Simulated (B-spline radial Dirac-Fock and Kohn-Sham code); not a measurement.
**U⁷¹⁺: core levels and X-ray properties**

Wanted for U⁷¹⁺: its X-ray form factor and Compton profile, the binding energy of each subshell and how cheaper methods do for the levels.

The numbers are computed with B-spline radial Dirac-Fock and Kohn-Sham code (version 2): a free atom or ion on a radial basis; each step names its model.

### 1 The system

The U⁷¹⁺ ion in the configuration [Ar] 3d3.

| Item | Value |
| --- | --- |
| nuclear charge | 92 |
| electrons | 21 |
| mass number | 238 |
| nuclear rms radius | 5.8571 fm |

Outer shells as boxes (Hund's rule, for the drawing alone; heavy ions are jj-coupled, and the calculation averages over the configuration):

```
[Ar] core
3d [↑ ][↑ ][↑ ][  ][  ]
```

### 2 X-ray scattering functions

Model: Dirac-Fock average of configuration, finite nucleus; form factor of the spherical density, Waller-Hartree incoherent function, impulse-approximation Compton profiles.

Recorded inputs:

```ini
task = scatter
Z = 92
charge = 71
configuration = 1s2 2s2 2p6 3s2 3p6 3d3
mass_number = 238
rms_radius = 5.8571  # fm
s = [0.0, 0.07, 0.08, 0.1, 0.12, 0.15, 0.18, 0.22, 0.27, 0.33, 0.41, 0.5, 0.61, 0.75, 0.92, 1.13, 1.39, 1.7, 2.09, 2.56, 3.14, 3.85, 4.72]  # 1/A
pz = [0, 0.1, 0.2, 0.3, 0.4, 0.5, 0.6, 0.8, 1.0, 1.2, 1.4, 1.6, 1.8, 2.0, 2.5, 3.0, 4.0, 5.0, 7.0, 10.0, 15.0, 20.0, 30.0, 40.0, 60.0, 100.0]  # a.u.
photon_energy = [2000, 5000, 8047.8, 17479.3, 20000, 30000, 50000, 100000]  # eV
```

From the run's result record (rounded, not every field):

```text
status: converged
form_factor [e]: [21.0, 20.99, 20.987, 20.98, 20.971, 20.955, 20.935, 20.904, 20.855, 20.784, 20.668, 20.509, 20.275, 19.919, 19.405, 18.663, 17.615, 16.244, 14.45, 12.369, 10.155, 8.1423, 6.6002]
incoherent: [6.0051e-11, 0.0097721, 0.012762, 0.019933, 0.02869, 0.04479, 0.064432, 0.09609, 0.14436, 0.21485, 0.32964, 0.48615, 0.71468, 1.06, 1.551, 2.2456, 3.1997, 4.4069, 5.9284, 7.6423, 9.4741, 11.276, 12.944]
compton_total [1/a.u.]: [0.53351, 0.5335, 0.53344, 0.53336, 0.53323, 0.53308, 0.53288, 0.53239, 0.53176, 0.53099, 0.53008, 0.52903, 0.52784, 0.5265, 0.52256, 0.51773, 0.50548, 0.48986, 0.44967, 0.37472, 0.25261, 0.16997, 0.089311, 0.050452, 0.018582, 0.0045524]
shells: ["1s1/2", "2s1/2", "2p1/2", "2p3/2", "3s1/2", "3p1/2", "3p3/2", "3d3/2", "3d5/2"]
occupation: [2.0, 2.0, 2.0, 4.0, 2.0, 2.0, 4.0, 1.2, 1.8]
mean_momentum [a.u.]: [111.3, 39.904, 51.639, 41.7, 21.052, 24.84, 21.984, 26.178, 25.294]
r2 [bohr^2]: 0.27121
r_inverse [1/bohr]: 574.93
r1 [bohr]: 1.9685
coherent [b]: [292.65, 288.89, 282.01, 245.87, 233.92, 185.55, 113.41, 47.63]
incoherent_cross_section [b]: [0.017051, 0.10384, 0.25991, 1.0537, 1.3123, 2.3635, 4.0606, 5.9274]
radial_jk:
  3d: {"j0": [1.0, 0.99931, 0.9991, 0.9986, 0.99799, 0.99686, 0.99548, 0.99325, 0.98985, 0.98488, 0.97675, 0.96562, 0.94927, 0.92431, 0.8883, 0.83633, 0.76294, 0.66686, 0.54113, 0.39554, 0.24182, 0.10608, 0.013381], "j2": [0.0, 0.00027411, 0.00035797, 0.00055913, 0.00080479, 0.0012565, 0.0018075, 0.0026958, 0.0040505, 0.006029, 0.0092517, 0.013647, 0.020068, 0.029768, 0.043553, 0.062985, 0.089413, 0.12198, 0.16038, 0.19695, 0.22151, 0.22051, 0.18705], "j4": [0.0, 2.9846e-08, 5.0909e-08, 1.2425e-07, 2.5753e-07, 6.2825e-07, 1.3015e-06, 2.8999e-06, 6.5635e-06, 1.4596e-05, 3.4584e-05, 7.5898e-05, 0.0001662, 0.00037301, 0.00082222, 0.0017973, 0.0038719, 0.0079348, 0.015874, 0.029538, 0.050743, 0.077718, 0.10271], "r2": 0.018985, "r4": 0.00060102, "r6": 2.8574e-05}
```

The scattering functions against s = sin θ / λ:

```
s (1/Å)  f (e)  f / N     S(s)
      0  21.00  1.000        0
 0.0800  20.99  0.999  0.01276
  0.120  20.97  0.999  0.02869
  0.180  20.94  0.997  0.06443
  0.270  20.86  0.993   0.1444
  0.410  20.67  0.984   0.3296
  0.610  20.28  0.965   0.7147
  0.920  19.40  0.924    1.551
   1.39  17.62  0.839    3.200
   2.09  14.45  0.688    5.928
   3.14  10.15  0.484    9.474
   4.72  6.600  0.314    12.94
```

### 3 Binding energies

Model: Dirac-Fock average of configuration, Delta-SCF, finite nucleus, first-order Breit with its frequency dependence, self-energy and vacuum polarisation.

The run's settings:

```ini
task = binding
```

From the run's result record (rounded, not every field):

```text
status: converged
shells: ["K", "L1", "L2", "L3", "M1", "M2", "M3", "M4,5"]
total_energy_parts [Ha]: [-22351.2749, 36.1146413, -3.49694301, -0.964380977, 33.5278734, -7.93677906]
koopmans [eV]: [122162.0, 27485.8, 26720.9, 22839.2, 10556.7, 10237.0, 9232.75, 8719.04]
dirac_coulomb [eV]: [122116.0, 27473.3, 26704.5, 22826.8, 10555.0, 10234.8, 9231.14, 8716.83]
gaunt [eV]: [-532.205, -65.1456, -106.095, -66.2415, -15.8214, -25.4997, -16.2626, -9.18518]
retardation [eV]: [39.0776, 5.74311, 9.54388, 9.79189, 1.78642, 2.77418, 2.84583, 1.68519]
breit_frequency [eV]: [12.3059, -0.83218, -0.566867, 5.46598, -0.258351, -0.453011, 1.382, 0.0172817]
self_energy [eV]: [-341.822, -56.8063, -5.30232, -5.55821, -14.8172, -1.96346, -1.85043, 0.301078]
vacuum_polarisation [eV]: [85.233, 13.6148, 1.63151, -0.358165, 3.5191, 0.500517, -0.0938129, -0.106496]
binding [eV]: [121378.0, 27369.9, 26603.7, 22769.9, 10529.4, 10210.1, 9217.16, 8709.54]
mean_radius [bohr]: [0.0136557, 0.0561524, 0.0454966, 0.0554559, 0.140532, 0.131416, 0.146952, 0.129982]
```

total_energy_parts: Dirac-Coulomb, Gaunt, retardation, frequency dependence, self-energy, vacuum polarisation. 

The binding energies by parts, in eV; the parts add up.

```
     level        -ε  relaxation    Breit      QED   binding
    K (1s)  122161.8      -46.15  -480.82  -256.59  121378.3
   L1 (2s)   27485.8      -12.51   -60.23   -43.19   27369.9
L2 (2p1/2)   26720.9      -16.41   -97.12    -3.67   26603.7
L3 (2p3/2)   22839.2      -12.44   -50.98    -5.92   22769.9
   M1 (3s)   10556.7       -1.74   -14.29   -11.30   10529.4
M2 (3p1/2)   10237.0       -2.23   -23.18    -1.46   10210.1
M3 (3p3/2)    9232.8       -1.62   -12.03    -1.94    9217.2
 M4,5 (3d)    8719.0       -2.21    -7.48     0.19    8709.5
```

### 4 Dirac LDA, for comparison

Model: Dirac-Kohn-Sham LDA (Slater exchange, VWN correlation), finite nucleus, spherical and without spin polarisation.

Settings, as recorded:

```ini
task = binding-ladder
method = lda,vwn
relativity = dirac
```

From the run's result record (rounded, not every field):

```text
status: converged
shells: ["K", "L1", "L2", "L3", "M1", "M2", "M3", "M4,5"]
minus_eigenvalue [eV]: [121286.0, 27159.6, 26466.6, 22597.1, 10422.4, 10144.1, 9142.56, 8625.95]
delta_scf [eV]: [122115.0, 27359.5, 26715.5, 22800.4, 10505.0, 10232.8, 9221.86, 8717.12]
total_energy [Ha]: -22343.9686
dirac_fock_binding [eV]: [121378.0, 27369.9, 26603.7, 22769.9, 10529.4, 10210.1, 9217.16, 8709.54]
```

Against the Dirac-Fock value with Breit and QED (eV):

```
level        -ε    miss      ΔSCF    miss  Dirac-Fock
    K  121286.4   -91.8  122114.8  +736.6    121378.3
   L1   27159.6  -210.3   27359.5   -10.4     27369.9
   L2   26466.6  -137.1   26715.5  +111.8     26603.7
   L3   22597.1  -172.8   22800.4   +30.5     22769.9
   M1   10422.4  -107.0   10505.0   -24.4     10529.4
   M2   10144.1   -66.1   10232.8   +22.7     10210.1
   M3    9142.6   -74.6    9221.9    +4.7      9217.2
 M4,5    8626.0   -83.6    8717.1    +7.6      8709.5
```

### 5 non-relativistic HF, for comparison

Model: non-relativistic Hartree-Fock, average of configuration, point nucleus.

The run's settings:

```ini
task = binding-ladder
method = hf
relativity = nr
```

From the run's result record (rounded, not every field):

```text
status: converged
shells: ["1s", "2s", "2p", "3s", "3p", "3d"]
minus_eigenvalue [eV]: [106689.0, 23067.0, 22517.8, 9236.28, 8990.94, 8639.69]
delta_scf [eV]: [106656.0, 23058.0, 22506.5, 9235.03, 8989.45, 8637.47]
total_energy [Ha]: -20063.5632
```

Beside the Dirac-Fock ΔSCF result with Breit and QED, in eV:

```
level        -ε      miss      ΔSCF      miss  Dirac-Fock
   1s  106688.6  -14689.7  106656.2  -14722.0    121378.3
   2s   23067.0   -4302.9   23058.0   -4311.9     27369.9
   2p   22517.8   -1530.0   22506.5   -1541.3     24047.8
   3s    9236.3   -1293.1    9235.0   -1294.4     10529.4
   3p    8990.9    -557.2    8989.4    -558.7      9548.2
   3d    8639.7     -69.8    8637.5     -72.1      8709.5
```

Spin-orbit partners are averaged with weights 2j + 1.

### 6 Cost and miss by method

| method | level | eigenvalue miss (%) | ΔSCF miss (%) | time |
| --- | --- | --- | --- | --- |
| Dirac LDA | K | -0.08 | +0.61 | 0.65 s |
| non-relativistic HF | 1s | -12.10 | -12.13 | 0.08 s |
| Dirac-Fock + Breit + QED | all | - | reference | 1.1 s |

Times cover the ground state and all hole states of a step, on one thread of a shared host; states solved in an earlier step are reused, and a first call can include compiling.

### 7 Outcome

| quantity | value |
| --- | --- |
| rms radius of the electron cloud | 0.114 bohr |
| form factor halves at | 3.0 1/Å |
| Compton profile at zero | 0.5335 1/a.u. |
| deepest level listed, K (1s) | 121378.3 eV |
| least bound, M4,5 (3d) | 8709.5 eV |
| ionisation energy, NIST (theoretical) | 8830.00 eV |
| Dirac LDA, K: eigenvalue / ΔSCF | 121286.4 / 122114.8 eV |
| non-relativistic HF, 1s: eigenvalue / ΔSCF | 106688.6 / 106656.2 eV |

The form factor starts at the 21 electrons and halves by s = 3.0 1/Å. The K (1s) level lies 46.2 eV under Koopmans' value by relaxation alone; Breit gives -480.82 and QED -256.59 eV. NIST's ionisation energy differs by +120.46 eV from the least binding energy; the calculation averages open shells over their j components and terms. Dirac LDA misses the K level by -0.1 % with its eigenvalue and by +0.6 % with ΔSCF. Breit and QED terms, which only the reference holds, shift this level by tenths of a per cent, so the eigenvalue's nearness can be cancellation. Non-relativistic HF misses the 1s level by -12.1 % with its eigenvalue and by -12.1 % with ΔSCF, as relativity is missing. The Hartree-Fock and Dirac-Fock values hold no electron correlation.
